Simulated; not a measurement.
# GaP: the cost of one run

Computed with an electronic-structure code (DFT LDA, scalar-relativistic, plane waves, PAW, unless a step's input says otherwise).

## Step 1: Starting point

The structure is hexagonal, space group P6_3mc (No. 186). Conventional cell: a = 3.842 Å, b = 3.842 Å, c = 6.333 Å, α = 90.00°, β = 90.00°, γ = 120.00°. Around Ga (site symmetry 3m) lie 4 P at 2.36 to 2.37 Å. Around P (site symmetry 3m) lie 4 Ga at 2.36 to 2.37 Å.

As a file:

```
Ga P
1.0
     3.84172    0.00000    0.00000
    -1.92086    3.32703    0.00000
     0.00000    0.00000    6.33293
Ga P
2 2
Direct
  0.66667 0.33333 0.50005
  0.33333 0.66667 0.00005
  0.66667 0.33333 0.87395
  0.33333 0.66667 0.37395
```

The structure comes from the Materials Project (structure only).

(A quick probe on a coarse mesh, which set the mesh and smearing, is not shown.)

## Step 3: Full relaxation

Contents of input.yaml:

```yaml
crystal:
  lattice:
    - [3.8417188846, 0.0, 0.0]
    - [-1.9208594423, 3.3270261483, 0.0]
    - [0.0, 0.0, 6.33293273]
  atoms:
    - { symbol: Ga, position: [0.66666667, 0.33333333, 0.50005449] }
    - { symbol: Ga, position: [0.33333333, 0.66666667, 5.449e-05] }
    - { symbol: P, position: [0.66666667, 0.33333333, 0.87394551] }
    - { symbol: P, position: [0.33333333, 0.66666667, 0.37394551] }
basis:
  ecutwfc: 420
kpoints:
  mp_grid: { grid: [9, 9, 4] }
hamiltonian:
  xc: lda
scf:
  occupations: { method: gaussian, width: 0.02 }
output:
  forces: true
  stress: true
  eigenvalues: true
relax:
  adjacent_minimum: "off"
  f_tol: 0.005
  max_steps: 80
  cell: { stress_tol: 0.05 }
```

The run is started by

```
$ dft run input.yaml --threads 2 --pin off --max-ram 5120MiB --backend cpu --events-out ev --progress --plain --runs-dir out
```

**Question.** How long does this run take on 2 threads of AMD EPYC 7R43 (Zen 3), shared host, and how much memory does it need?

About 18 s, with a peak of 0.48 GiB.
